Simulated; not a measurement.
# Na3BrO (Pm-3m): equation of state with a fit from a Python script

Where is the equilibrium volume of Na3BrO (Pm-3m), and how stiff is it? A script is to give an equation of state with a fit; the system is Na3BrO (Pm-3m).

Computed with the Python package of the program. Level of theory: DFT PBE, plane waves, PAW.

## 1. The system

The structure is cubic, space group Pm-3m (No. 221). Conventional cell: a = 4.533 Å, b = 4.533 Å, c = 4.533 Å, α = 90.00°, β = 90.00°, γ = 90.00°. Around Na (site symmetry 4/mmm) lie 2 O at 2.27 Å and 8 Na at 3.21 Å and 4 Br at 3.21 Å. Br (site symmetry m-3m) is surrounded by 12 Na at 3.21 Å. O (site symmetry m-3m) is surrounded by 6 Na at 2.27 Å.

No structure file is read: the coordinates are typed or built in the script.

## 2. The script

Contents of eos.py:

```python
import dft as az
from ase.eos import EquationOfState
from ase.units import GPa
import numpy as np

vectors0 = np.array([
    [4.53313, 0.0, 0.0],
    [0.0, 4.53313, 0.0],
    [0.0, 0.0, 4.53313],
])
sites = [
    ("Na", [0.0, 0.5, 0.5]),
    ("Na", [0.5, 0.0, 0.5]),
    ("Na", [0.5, 0.5, 0.0]),
    ("Br", [0.0, 0.0, 0.0]),
    ("O", [0.5, 0.5, 0.5]),
]


def build(cell):
    crystal = az.Crystal(lattice=az.Lattice.of(cell))
    for symbol, position in sites:
        crystal = crystal.atom(symbol, position)
    return crystal

volumes, energies = [], []
for scale in np.linspace(0.94, 1.06, 7):
    cell = vectors0 * scale ** (1 / 3)
    calculation = (
        build(cell).calculation()
        .basis(17 * az.Ha)
        .functional("pbe")
        .occupations("fixed")
        .kpoints(4, 4, 4)
    )
    rep = calculation.run(threads=1).report
    volumes.append(abs(np.linalg.det(cell)) / len(sites))
    energies.append(rep["free_energy_ev"] / len(sites))
    print(f"V = {volumes[-1]:8.4f} A^3/atom  F = {energies[-1]:.5f} eV/atom")

eos = EquationOfState(volumes, energies, eos="vinet")
v0, e0, bulk = eos.fit()
print(f"V0 = {v0:.4f} A^3/atom, E0 = {e0:.5f} eV/atom, B = {bulk / GPa:.1f} GPa")
```

## 3. The calls as engine input

The engine receives this input (first run):

```yaml
crystal:
  lattice:
    - [4.440591177001774, 0.0, 0.0]
    - [0.0, 4.440591177001774, 0.0]
    - [0.0, 0.0, 4.440591177001774]
  atoms:
    - { symbol: Na, position: [0.0, 0.5, 0.5] }
    - { symbol: Na, position: [0.5, 0.0, 0.5] }
    - { symbol: Na, position: [0.5, 0.5, 0.0] }
    - { symbol: Br, position: [0.0, 0.0, 0.0] }
    - { symbol: O, position: [0.5, 0.5, 0.5] }
basis:
  ecutwfc: 462.593566181796
kpoints:
  mp_grid:
    grid: [4, 4, 4]
hamiltonian:
  xc: pbe
scf:
  occupations:
    method: fixed
```

## 4. The run

The run is started by

```
python eos.py
```

Output:

```text
V =  17.5127 A^3/atom  F = -1562.83609 eV/atom
V =  17.8853 A^3/atom  F = -1562.84517 eV/atom
V =  18.2579 A^3/atom  F = -1562.85203 eV/atom
V =  18.6305 A^3/atom  F = -1562.85689 eV/atom
V =  19.0031 A^3/atom  F = -1562.85977 eV/atom
V =  19.3757 A^3/atom  F = -1562.86122 eV/atom
V =  19.7483 A^3/atom  F = -1562.86120 eV/atom
V0 = 19.5556 A^3/atom, E0 = -1562.86137 eV/atom, B = 30.0 GPa
```

Wall time 8.2 s (1 thread, shared host).

## 5. What changed from run to run

The engine's inputs for some of the other runs:

Run 4, against run 1:

```diff
@@ -3,3 +3,3 @@
-    - [4.440591177001774, 0.0, 0.0]
-    - [0.0, 4.440591177001774, 0.0]
-    - [0.0, 0.0, 4.440591177001774]
+    - [4.53313, 0.0, 0.0]
+    - [0.0, 4.53313, 0.0]
+    - [0.0, 0.0, 4.53313]
```

Run 5, against run 1:

```diff
@@ -3,3 +3,3 @@
-    - [4.440591177001774, 0.0, 0.0]
-    - [0.0, 4.440591177001774, 0.0]
-    - [0.0, 0.0, 4.440591177001774]
+    - [4.563151603388235, 0.0, 0.0]
+    - [0.0, 4.563151603388235, 0.0]
+    - [0.0, 0.0, 4.563151603388235]
```

Run 6, against run 1:

```diff
@@ -3,3 +3,3 @@
-    - [4.440591177001774, 0.0, 0.0]
-    - [0.0, 4.440591177001774, 0.0]
-    - [0.0, 0.0, 4.440591177001774]
+    - [4.59278328823936, 0.0, 0.0]
+    - [0.0, 4.59278328823936, 0.0]
+    - [0.0, 0.0, 4.59278328823936]
```

Lines on the test bed's own set-up are left out of the output.

## 6. The engine's runs

One row for each of the 7 runs:

| run | volume (Å³/atom) | energy from run 6 (meV/atom) | gap on the mesh (eV) | SCF cycles | CPU time (s) |
| --- | --- | --- | --- | --- | --- |
| 1 | 17.513 | 25.12 | 2.22 | 8 | 1 |
| 2 | 17.885 | 16.05 | 2.15 | 8 | 0.92 |
| 3 | 18.258 | 9.19 | 2.09 | 8 | 0.93 |
| 4 | 18.631 | 4.33 | 2.03 | 8 | 0.92 |
| 5 | 19.003 | 1.45 | 1.97 | 8 | 1.1 |
| 6 | 19.376 | 0.00 | 1.91 | 8 | 1.1 |
| 7 | 19.748 | 0.01 | 1.85 | 7 | 1.1 |

## 7. Outcome

```
                      quantity           value
                 runs compared               7
               range of energy  25.12 meV/atom
lowest point, volume (Å³/atom)          19.376
      equilibrium volume (fit)   19.55 Å³/atom
            bulk modulus (fit)          30 GPa
```

In words: A third-order Birch-Murnaghan fit through the 7 points (the script's own form differs a little) has its minimum at 19.55 Å³ an atom, 5.0 % above the typed cell, with a bulk modulus of 30 GPa and dB/dP = 5.3. From that minimum the energy rises by 25.3 meV an atom on the compressed side and 0.2 meV on the expanded side. The window is off centre, so dB/dP is rough. This cell is a computed structure, which may not be the phase found in nature.
